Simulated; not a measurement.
# PdPtCl4: from a guess to a relaxed structure, part 2 of 2

The task: take a trial cell of PdPtCl4 to zero force and stress.

DFT PBE, scalar-relativistic, plane waves, PAW. Earlier steps stand in the parts before.

**5. Relaxation repeated from the relaxed cell**

File input.yaml:

```yaml
crystal:
  lattice:
    - [0.0, 3.9615227521, 3.9615227521]
    - [3.9615227521, 0.0, 3.9615227521]
    - [3.9615227521, 3.9615227521, 0.0]
  atoms:
    - { symbol: Pd, position: [0.75, 0.75, 0.75], spin: 0.34 }
    - { symbol: Pt, position: [0.0, 0.0, 0.0], spin: 0.54 }
    - { symbol: Cl, position: [0.8755054172, 0.3748315276, 0.3748315276] }
    - { symbol: Cl, position: [0.3748315276, 0.3748315276, 0.3748315276] }
    - { symbol: Cl, position: [0.3748315276, 0.8755054172, 0.3748315276] }
    - { symbol: Cl, position: [0.3748315276, 0.3748315276, 0.8755054172] }
basis:
  ecutwfc: 420
kpoints:
  mp_grid: { grid: [8, 8, 8] }
hamiltonian:
  xc: pbe
scf:
  occupations: { method: gaussian, width: 0.1 }
output:
  forces: true
  stress: true
  eigenvalues: true
  populations: true
magnetization:
  spin_polarized: true
relax:
  adjacent_minimum: "off"
  f_tol: 0.01
  max_steps: 80
  cell: { stress_tol: 0.05 }
```

Run with:

```console
> dft run input.yaml --threads 1 --pin off --max-ram 2048MiB --backend cpu --events-out ev --progress --plain --runs-dir out
```

Log, shortened:

```text
Warning: RAYON_NUM_THREADS=1 ignored (pool sized by the plan → 1); use --threads N
[...]
Pseudopotentials: kind: paw
Pseudopotential: Pd, paw, valence charge 18, recommended cutoff 420 eV (normal), Pd.paw
Pseudopotential: Pt, paw, valence charge 18, recommended cutoff 420 eV (normal), Pt.paw
Pseudopotential: Cl, paw, valence charge 7, recommended cutoff 420 eV (normal), Cl.paw
Functional definition: PBE
[...]
Crystal: 6 atoms, lattice volume = 124.342 Å³
Basis set: ecut = 420 eV, 2421 PW (Γ), exchange–correlation on 80×80×80 points (8 copies of the dense FFT grid, shifted against one another)
Bands: 39, of which v1, the nominal top of the filled ones, is band 32 counted from 1 (31 counted from 0)
Symmetry: 24 space group operations
Space group: F-43m (ITA 216), of the structure as read, at distance tolerance 5.0e-5 Å
[...]
  F+E_penalty+E_count = -23806.63256310 eV   max|allowed force component| = 1.337e-3 eV/Å   (the final SCF, on the basis selected at the relaxed cell)
  cell:  # Å, volume = 124.3416 Å³
    - [0.0, 3.9615227521, 3.9615227521]
    - [3.9615227521, 0.0, 3.9615227521]
    - [3.9615227521, 3.9615227521, 0.0]
  atoms:
    - { symbol: Pd, position: [0.75, 0.75, 0.75] }
    - { symbol: Pt, position: [0.0, 0.0, 0.0] }
    - { symbol: Cl, position: [0.8755054171999999, 0.3748315276, 0.37483152760000005] }
    - { symbol: Cl, position: [0.3748315276, 0.3748315276, 0.3748315276] }
    - { symbol: Cl, position: [0.3748315276, 0.8755054171999999, 0.37483152760000005] }
    - { symbol: Cl, position: [0.3748315276, 0.3748315276, 0.8755054171999999] }
--- Löwdin populations: 6 sites ---
  site symbol       q [e]    m [muB]
     0     Pd     17.2941     0.2954
     1     Pt     17.7868     0.4993
     2     Cl      7.1514    -0.0351
     3     Cl      7.1514    -0.0351
     4     Cl      7.1514    -0.0351
     5     Cl      7.1514    -0.0351
  spilling = 0.004897 (of n_electrons = 64.000000)
```

Wall time 87 s (1 thread of Arm Neoverse V1, shared host); peak memory 0.52 GiB.

Relaxation path:

```
step  energy from step 1 (eV/cell)  largest force component (eV/Å)  pressure (GPa)  volume (Å³)
   1                        0.0000                          0.0013            0.00       124.34
   2                        0.0000                          0.0013            0.00       124.34
```

Step 1 is the start. Step 2 repeats the geometry before it on a plane-wave basis chosen anew for that cell, so its energy need not be comparable with the rows above.

Lengths and angles in the start's conventional setting:

|  | before | after | change |
| --- | --- | --- | --- |
| a (Å) | 7.923 | 7.923 | 0.0 % |
| b (Å) | 7.923 | 7.923 | 0.0 % |
| c (Å) | 7.923 | 7.923 | 0.0 % |
| volume (Å³/atom) | 20.72 | 20.72 | 0.0 % |
| shortest distance (Å) | 2.797 | 2.797 | 0.0 % |
| space group (0.01 Å) | F-43m | F-43m | same |

The run keeps the 24 symmetry operations of the start, so it could not have lowered the symmetry.

Site by site:

| atom | moment in the atom's sphere (μB) | Löwdin electrons |
| --- | --- | --- |
| Pd1 | 0.30 | 17.29 |
| Pt2 | 0.50 | 17.79 |
| Cl3 | -0.04 | 7.15 |
| Cl4 | -0.04 | 7.15 |
| Cl5 | -0.04 | 7.15 |
| Cl6 | -0.04 | 7.15 |

The Löwdin counts miss 0.31 of the 64 electrons, which the atomic orbitals do not span, so they are no charges.

**6. Changing settings: mp_grid.shift [0.5, 0.5, 0.5], lower_state_search off, scf.algorithm density_mixing**

Edit input.yaml of step 5 so:

```diff
@@ -15,3 +15,3 @@
 kpoints:
-  mp_grid: { grid: [8, 8, 8] }
+  mp_grid: { grid: [8, 8, 8], shift: [0.5, 0.5, 0.5] }
 hamiltonian:
@@ -20,13 +20,9 @@
   occupations: { method: gaussian, width: 0.1 }
+  lower_state_search: "off"
+  algorithm: density_mixing
 output:
   forces: true
+  eigenvalues: true
   stress: true
-  eigenvalues: true
-  populations: true
 magnetization:
   spin_polarized: true
-relax:
-  adjacent_minimum: "off"
-  f_tol: 0.01
-  max_steps: 80
-  cell: { stress_tol: 0.05 }
```

Run with:

```console
> dft run input.yaml --threads 1 --pin off --max-ram 2048MiB --backend cpu --events-out ev --progress --plain --runs-dir out
```

Log:

```text
Warning: crystal.symmetry: narrowed to the stabiliser of the k-point mesh — unitary ops 24 → 6; excluded 18 operations that carry a point of the 8×8×8 mesh (shift [0.5, 0.5, 0.5]) off the mesh (the run samples exactly the mesh kpoints.mp_grid names, as under crystal.symmetry.detect: false, and its converged state has the mesh's symmetry, not the crystal's; ε∞, the Born charges and the force constants of a linear response (`dielectric:` by the response, `phonons.method: dfpt`) are averaged over those of the crystal's operations that the state keeps within a tolerance, where `mesh_tensors`, `unaveraged_element` or `gamma_mean_max_change_ev_ang2` stands beside them; a row that `dielectric.field_direction` solves alone is averaged likewise, with nothing beside; a Γ-centred mesh of equal divisions is mapped onto itself by every operation and keeps the whole group, as does a half-shifted one under kpoints.further_shifts: images)
Warning: RAYON_NUM_THREADS=1 ignored (pool sized by the plan → 1); use --threads N
[... 10 set-up lines as earlier in the session ...]
Crystal: 6 atoms, lattice volume = 124.342 Å³
Basis set: ecut = 420 eV, 2421 PW (Γ), exchange–correlation on 80×80×80 points (8 copies of the dense FFT grid, shifted against one another)
Bands: 39, of which v1, the nominal top of the filled ones, is band 32 counted from 1 (31 counted from 0)
Symmetry: 6 space group operations
k-points: 60 of 512 (time reversal used)
[... 7 set-up lines as earlier in the session ...]
Initial density: superposition of atomic densities (chi_scale 0.1, normalization cell, long waves kept (reshape's long-wave potential 0.02 eV rms))
Starting moments: Σ|m| = 0.88 μB on 2 of 6 sites
[... 2 set-up lines as earlier in the session ...]
SCF iter   1: F=—  HF=-23808.038467 eV  |F-HF|=—  |Δ(HF+E_count)|=         —  Δρ=4.68e-2 (↑2.37e-2 ↓4.68e-2)  dr2=1.37e1  dr2_m=2.17e-1  M=0.801 μB ∫|m|=0.887 μB  β_m=0.30  ethr=3.10e-3  ⟨swp⟩=6.9  Hψ=16906  notcnv=0
preconditioner: auto → Kerker (q_TF=auto, 2.442 Å⁻¹)  [metal: Δε(μ)=0.002 eV  Ē_g=7.503 eV  σ=0.100 eV  W_gap=0.01  n_scr=26 (ndim 8)  ℏωp=23.1 eV  f_vac=0.000  D(μ)=12.61/eV (n_scr^D=168)]
spin=Collinear: Kerker preconditioning applied to the charge; magnetization (m = ρ↑ − ρ↓) channel mixes plain (no charge-response kernel on spin).
SCF iter   2: F=—  HF=-23807.065550 eV  |F-HF|=—  |Δ(HF+E_count)|=   9.73e-1  Δρ=3.06e-2 (↑1.79e-2 ↓3.06e-2)  dr2=5.04e0  dr2_m=1.35e-1  M=0.162 μB ∫|m|=0.301 μB  β_m=0.30  ethr=3.10e-3  ⟨swp⟩=3.0  Hψ=7900  notcnv=0  defer=126
SCF iter   3: F=—  HF=-23806.672880 eV  |F-HF|=—  |Δ(HF+E_count)|=   3.93e-1  Δρ=7.94e-3 (↑7.94e-3 ↓7.72e-3)  dr2=2.83e-1  dr2_m=1.04e-2  M=0.648 μB ∫|m|=0.787 μB  β_m=0.30  ethr=3.10e-3  ⟨swp⟩=2.0  Hψ=5345  notcnv=0  defer=137
SCF iter   4: F=—  HF=-23806.654583 eV  |F-HF|=—  |Δ(HF+E_count)|=   1.83e-2  Δρ=5.79e-3 (↑5.79e-3 ↓4.98e-3)  dr2=1.96e-1  dr2_m=6.85e-3  M=0.549 μB ∫|m|=0.711 μB  β_m=0.30  ethr=4.42e-4  ⟨swp⟩=1.0  Hψ=5483  notcnv=0  defer=137
SCF iter   5: F=—  HF=-23806.655392 eV  |F-HF|=—  |Δ(HF+E_count)|=   8.09e-4  Δρ=1.11e-2 (↑6.02e-3 ↓1.11e-2)  dr2=7.16e-1  dr2_m=1.49e-2  M=0.829 μB ∫|m|=1.001 μB  β_m=1.00  ethr=3.06e-4  ⟨swp⟩=2.9  Hψ=8225  notcnv=0  defer=137
SCF iter   6: F=—  HF=-23806.633846 eV  |F-HF|=—  |Δ(HF+E_count)|=   2.15e-2  Δρ=6.36e-3 (↑2.27e-3 ↓6.36e-3)  dr2=1.54e-1  dr2_m=9.00e-3  M=0.615 μB ∫|m|=0.867 μB  β_m=0.30  ethr=3.06e-4  ⟨swp⟩=1.9  Hψ=5685  notcnv=0  defer=109
SCF iter   7: F=—  HF=-23806.645857 eV  |F-HF|=—  |Δ(HF+E_count)|=   1.20e-2  Δρ=7.43e-3 (↑3.35e-3 ↓7.43e-3)  dr2=3.19e-1  dr2_m=7.84e-3  M=0.604 μB ∫|m|=0.870 μB  β_m=0.30  ethr=2.41e-4  ⟨swp⟩=1.0  Hψ=5113  notcnv=0  defer=111
SCF iter   8: F=—  HF=-23806.632699 eV  |F-HF|=—  |Δ(HF+E_count)|=   1.32e-2  Δρ=4.28e-3 (↑6.44e-4 ↓4.28e-3)  dr2=6.58e-2  dr2_m=4.14e-3  M=0.696 μB ∫|m|=0.964 μB  β_m=0.30  ethr=2.41e-4  ⟨swp⟩=1.0  Hψ=4566  notcnv=0  defer=111
SCF iter   9: F=—  HF=-23806.630893 eV  |F-HF|=—  |Δ(HF+E_count)|=   1.81e-3  Δρ=1.95e-3 (↑8.64e-4 ↓1.95e-3)  dr2=1.57e-2  dr2_m=1.05e-3  M=0.648 μB ∫|m|=0.928 μB  β_m=0.30  ethr=1.03e-4  ⟨swp⟩=1.0  Hψ=4628  notcnv=0  defer=111
SCF iter  10: F=—  HF=-23806.630537 eV  |F-HF|=—  |Δ(HF+E_count)|=   3.56e-4  Δρ=1.10e-3 (↑4.83e-4 ↓1.10e-3)  dr2=4.05e-3  dr2_m=4.14e-4  M=0.660 μB ∫|m|=0.950 μB  β_m=0.30  ethr=2.46e-5  ⟨swp⟩=1.0  Hψ=4581  notcnv=0  defer=111
SCF iter  11: F=—  HF=-23806.630489 eV  |F-HF|=—  |Δ(HF+E_count)|=   4.76e-5  Δρ=3.56e-4 (↑3.47e-4 ↓3.56e-4)  dr2=3.56e-5  dr2_m=1.32e-4  M=0.666 μB ∫|m|=0.965 μB  β_m=0.30  ethr=6.33e-6  ⟨swp⟩=1.0  Hψ=4564  notcnv=0  defer=111
SCF iter  12: F=—  HF=-23806.630571 eV  |F-HF|=—  |Δ(HF+E_count)|=   8.14e-5  Δρ=3.46e-4 (↑3.05e-4 ↓3.46e-4)  dr2=1.96e-5  dr2_m=1.19e-4  M=0.664 μB ∫|m|=0.971 μB  β_m=0.30  ethr=5.56e-8  ⟨swp⟩=2.2  Hψ=7476  notcnv=0  defer=111
SCF iter  13: F=—  HF=-23806.630634 eV  |F-HF|=—  |Δ(HF+E_count)|=   6.32e-5  Δρ=3.10e-4 (↑3.10e-4 ↓2.33e-4)  dr2=2.43e-5  dr2_m=8.31e-5  M=0.661 μB ∫|m|=0.976 μB  β_m=0.30  ethr=3.07e-8  ⟨swp⟩=2.4  Hψ=7338  notcnv=0  defer=111
SCF iter  14: F=—  HF=-23806.630682 eV  |F-HF|=—  |Δ(HF+E_count)|=   4.78e-5  Δρ=3.07e-4 (↑2.38e-4 ↓3.07e-4)  dr2=2.18e-5  dr2_m=8.43e-5  M=0.662 μB ∫|m|=0.983 μB  β_m=0.30  ethr=3.07e-8  ⟨swp⟩=1.6  Hψ=5845  notcnv=0  defer=111
SCF iter  15: F=—  HF=-23806.630716 eV  |F-HF|=—  |Δ(HF+E_count)|=   3.48e-5  Δρ=2.52e-4 (↑2.27e-4 ↓2.52e-4)  dr2=3.40e-6  dr2_m=6.52e-5  M=0.661 μB ∫|m|=0.988 μB  β_m=1.00  ethr=3.07e-8  ⟨swp⟩=1.5  Hψ=6027  notcnv=0  defer=111
SCF iter  16: F=—  HF=-23806.630785 eV  |F-HF|=—  |Δ(HF+E_count)|=   6.83e-5  Δρ=1.91e-4 (↑1.41e-4 ↓1.91e-4)  dr2=1.49e-5  dr2_m=3.10e-5  M=0.657 μB ∫|m|=1.003 μB  β_m=1.00  ethr=5.31e-9  ⟨swp⟩=3.5  Hψ=10165  notcnv=0  defer=111
SCF iter  17: F=—  HF=-23806.630827 eV  |F-HF|=—  |Δ(HF+E_count)|=   4.25e-5  Δρ=1.71e-4 (↑1.71e-4 ↓1.44e-4)  dr2=2.01e-4  dr2_m=1.05e-5  M=0.650 μB ∫|m|=1.009 μB  β_m=0.30  ethr=5.31e-9  ⟨swp⟩=2.4  Hψ=9351  notcnv=0  defer=111
Mixer restart at iter 17: flushing history
spin-set hold released at iteration 17 (site moments' squared step at or under half its running peak, from the soft ceiling on): the magnetisation degrees of freedom join the quasi-Newton model from the next iteration; the mixer history was flushed
SCF iter  18: F=—  HF=-23806.630833 eV  |F-HF|=—  |Δ(HF+E_count)|=   6.04e-6  Δρ=2.46e-4 (↑5.95e-5 ↓2.46e-4)  dr2=1.41e-4  dr2_m=2.28e-5  M=0.656 μB ∫|m|=1.018 μB  β_m=0.26  ethr=5.31e-9  ⟨swp⟩=2.0  Hψ=8372  notcnv=0  defer=111
SCF iter  19: F=—  HF=-23806.630831 eV  |F-HF|=—  |Δ(HF+E_count)|=   2.06e-6  Δρ=1.02e-4 (↑9.73e-5 ↓1.02e-4)  dr2=8.04e-7  dr2_m=1.11e-5  M=0.653 μB ∫|m|=1.016 μB  β_m=0.12  ethr=5.31e-9  ⟨swp⟩=2.0  Hψ=8210  notcnv=0  defer=111
SCF iter  20: F=—  HF=-23806.630836 eV  |F-HF|=—  |Δ(HF+E_count)|=   5.21e-6  Δρ=9.65e-5 (↑9.65e-5 ↓8.86e-5)  dr2=1.32e-6  dr2_m=9.58e-6  M=0.653 μB ∫|m|=1.018 μB  β_m=0.20  ethr=1.26e-9  ⟨swp⟩=2.4  Hψ=7775  notcnv=0  defer=111
SCF iter  21: F=—  HF=-23806.630848 eV  |F-HF|=—  |Δ(HF+E_count)|=   1.16e-5  Δρ=8.43e-5 (↑7.10e-5 ↓8.43e-5)  dr2=1.34e-6  dr2_m=6.78e-6  M=0.653 μB ∫|m|=1.024 μB  β_m=0.25  ethr=1.26e-9  ⟨swp⟩=2.0  Hψ=8345  notcnv=0  defer=111
SCF iter  22: F=—  HF=-23806.630859 eV  |F-HF|=—  |Δ(HF+E_count)|=   1.14e-5  Δρ=3.74e-5 (↑3.74e-5 ↓3.05e-5)  dr2=1.10e-7  dr2_m=1.31e-6  M=0.651 μB ∫|m|=1.033 μB  β_m=0.48  ethr=1.26e-9  ⟨swp⟩=3.1  Hψ=9250  notcnv=0  defer=111
iter 23 did not close the SCF: its close was put off for a magnetic moment that had not settled (scf_convergence_deferred on its scf_iter line)
SCF iter  23: F=-23806.630862 eV  HF=-23806.630862 eV  |F-HF|=3.10e-9  |Δ(HF+E_count)|=   2.89e-6  Δρ=9.55e-6 (↑8.39e-6 ↓9.55e-6)  dr2=6.04e-8  dr2_m=8.27e-8  M=0.650 μB ∫|m|=1.040 μB  β_m=0.74  ethr=1.56e-10  ⟨swp⟩=9.6  Hψ=20135  notcnv=0
iter 24 did not close the SCF: its close was put off for a magnetic moment that had not settled (scf_convergence_deferred on its scf_iter line)
SCF iter  24: F=-23806.630862 eV  HF=-23806.630862 eV  |F-HF|=4.11e-8  |Δ(HF+E_count)|=   7.01e-8  Δρ=6.12e-6 (↑4.04e-6 ↓6.12e-6)  dr2=5.82e-8  dr2_m=2.48e-8  M=0.650 μB ∫|m|=1.040 μB  β_m=0.87  ethr=9.44e-11  ⟨swp⟩=2.0  Hψ=14911  notcnv=0
iter 25 did not close the SCF: its close was put off for a magnetic moment that had not settled (scf_convergence_deferred on its scf_iter line)
SCF iter  25: F=-23806.630862 eV  HF=-23806.630862 eV  |F-HF|=3.72e-9  |Δ(HF+E_count)|=   1.87e-8  Δρ=1.31e-6 (↑6.99e-7 ↓1.31e-6)  dr2=4.51e-9  dr2_m=7.42e-10  M=0.650 μB ∫|m|=1.041 μB  β_m=0.93  ethr=9.10e-11  ⟨swp⟩=2.0  Hψ=14217  notcnv=0
SCF iter  26: F=-23806.630862 eV  HF=-23806.630862 eV  |F-HF|=1.50e-9  |Δ(HF+E_count)|=  4.07e-10  Δρ=5.80e-7 (↑3.81e-7 ↓5.80e-7)  dr2=1.70e-9  dr2_m=1.21e-10  M=0.650 μB ∫|m|=1.041 μB  ethr=7.05e-12  ⟨swp⟩=1.1  Hψ=9965  notcnv=0
SCF 1 converged in 26 iterations: F = -23806.630862 eV  dr2 = 1.70e-9
SCF converged after 26 iterations
Magnetization: 0.6495 μB (32.3248 up, 31.6752 down)
Absolute magnetization: 1.0389 μB (∫|ρ↑−ρ↓|, with the PAW one-centre terms)
Spin contamination: 0.0934 ħ² per cell (⟨S²⟩ above its minimum at these occupations)
Per-site moments (μB) at R_I (Å): [(0.30266839942724255, 1.355113811863623), (0.49360826206671254, 1.3547817810309233), (-0.034948580833249324, 1.1539457227322967), (-0.03212789279022144, 1.1539457227322967), (-0.03494858083324944, 1.1539457227322967), (-0.034948580833249226, 1.1539457227322967)]
Free energy (F): -23806.630862 eV
Harris-Foulkes:  -23806.630862 eV  (|F-HF|=1.50e-9)
Internal energy: -23806.576698 eV  (E = F + TS)
E sigma→0 (E₀):  -23806.603780 eV
Entropy (-TS):   -0.054164 eV (-9.027 meV/atom)
Fermi energy:    7.529203 eV
--- Per-component energies (eV) ---
  E_band       = -664.467141
  E_kinetic    = 1788.420414
  E_local      = -5837.030102  (includes V_loc(G=0)·N_el)
  E_nonlocal   = 541.764062
  E_hartree    = 2218.082279
  E_xc         = -847.583522
  E_vxc        = -987.061022  (∫ρ·V_xc dr)
  E_paw        = -15842.720318  (= ΣΔE_a)
  E_vpaw       = -606.723620  (= ΣTr[D̂ρ^β])
  E_aug_tail   = 0.000780  (compensation charges beyond the density's cutoff)
  E_ewald      = -5827.510291
  E_smearing   = -0.054164  (= −TS)
  E_closure    = -0.000000  (closes the sum)
  Σ components = -23806.630862   (vs F -23806.630862, Δ=0.00e0)
--- Forces (eV/Å), atoms counted from 1 ---
  atom   1  Pd     0.00180223     0.00180223     0.00180223
  atom   2  Pt    -0.00208821    -0.00208821    -0.00208821
  atom   3  Cl     0.00193900    -0.00187483    -0.00187483
  atom   4  Cl     0.00209659     0.00209659     0.00209659
  atom   5  Cl    -0.00187483     0.00193900    -0.00187483
  atom   6  Cl    -0.00187483    -0.00187483     0.00193900
  max |Σ_I F_I| component: 4.91e-8 eV/Å
--- Stress (GPa, compression-positive) ---
       -0.003804       0.028381       0.028381
        0.028381      -0.003804       0.028381
        0.028381       0.028381      -0.003804
  P = ⅓ Tr σ = -0.0038 GPa (-0.038 kbar)
--- Band table (eV; the first three rows and the last of 120) ---
  k-point 0 ↑: bands = ["-88.8909", "-75.1652", "-43.2117", "-43.2112", "-43.2112", "-40.9494", "-40.9486", "-40.9486", "-8.8002", "-6.4821", "-6.4592", "-6.4592", "0.9523", "2.6799", "2.7056", "2.7056", "3.4659", "3.4659", "6.2743", "6.2743", "6.2923", "6.4656", "6.9636", "6.9636", "7.1474", "7.1522", "7.1522", "7.1527", "7.1883", "7.1883", "7.2402", "7.2402", "8.0316", "8.0946", "8.0946", "11.6031", "12.1241", "12.1241", "12.8301"]
  k-point 1 ↑: bands = ["-88.8909", "-75.1652", "-43.2117", "-43.2112", "-43.2112", "-40.9494", "-40.9486", "-40.9486", "-8.7329", "-6.6143", "-6.4663", "-6.4638", "1.1552", "2.6447", "2.7850", "2.8344", "3.5225", "3.5562", "6.1306", "6.1520", "6.2890", "6.6672", "6.7985", "6.9125", "7.0116", "7.0826", "7.1054", "7.1278", "7.1666", "7.2030", "7.2046", "7.2555", "7.7570", "7.9895", "8.0820", "10.9764", "12.3671", "12.4319", "13.9780"]
  k-point 2 ↑: bands = ["-88.8909", "-75.1652", "-43.2117", "-43.2112", "-43.2112", "-40.9494", "-40.9486", "-40.9486", "-8.5789", "-6.8868", "-6.4783", "-6.4746", "1.5166", "2.7384", "2.9646", "3.0241", "3.7059", "3.8063", "5.6802", "5.8269", "6.1840", "6.3779", "6.6767", "6.8294", "6.9363", "6.9503", "6.9816", "7.0138", "7.0614", "7.1361", "7.2531", "7.2666", "7.7357", "8.0025", "8.0705", "10.4779", "12.9548", "13.0664", "15.0794"]
  k-point 59 ↓: bands = ["-88.6507", "-74.9430", "-42.9122", "-42.9122", "-42.9120", "-40.7192", "-40.7191", "-40.7191", "-8.3291", "-7.3530", "-6.5424", "-6.5323", "1.8172", "3.0987", "3.2371", "3.4733", "4.3428", "4.3542", "4.7250", "5.0629", "5.2969", "6.3876", "6.7518", "6.7980", "6.8744", "6.9063", "7.0563", "7.0829", "7.1339", "7.2354", "7.4442", "7.5254", "7.7770", "8.0502", "9.0185", "10.3537", "13.2235", "14.1500", "14.6907"]
```

Run time: 2.3 min. Hardware: 1 thread of Arm Neoverse V1, shared host; peak memory 0.66 GiB.

| run | ending | energy change | pressure (GPa) | gap (eV) | abs. moment (μB) | force (eV/Å) | cycles | time |
| --- | --- | --- | --- | --- | --- | --- | --- | --- |
| step 5 | converged | 0 | 0.0 | 0.00 | 1.04 | 0.00 | - | 87 s |
| variant | converged | +0.3 meV/atom | 0.0 | 0.00 | 1.04 | 0.00 | 26 | 2.3 min |

Changing the k-point mesh, search for lower states and solver leaves the energy as it was (+0.3 meV/atom).

**7. Outcome**

This closing draws on all 2 parts. Changes of volume or cell count from the first structure of part 1.

| quantity | value |
| --- | --- |
| symmetry at the end (tolerance 0.05 Å) | space group F-43m (No. 216) |
| conventional cell | a = 7.923 Å, b = 7.923 Å, c = 7.923 Å, α = 90.00°, β = 90.00°, γ = 90.00° |
| volume | 20.72 Å³/atom |
| energy over the elements (uncorrected; H, N, O, F and Cl as molecules) | +1.17 eV/atom |
| gap on the mesh | none (metal) |
| total moment | 0.65 μB/cell |

What this shows: The space group F-43m (No. 216) is kept, and the volume per atom shrinks by 6.3 % from the first guess. With a positive formation energy it can't be a ground state. No finished test with a distortion of lower symmetry is shown, so the end may be a saddle point. The runs treat Pt without spin-orbit coupling. Other magnetic orders were not searched.
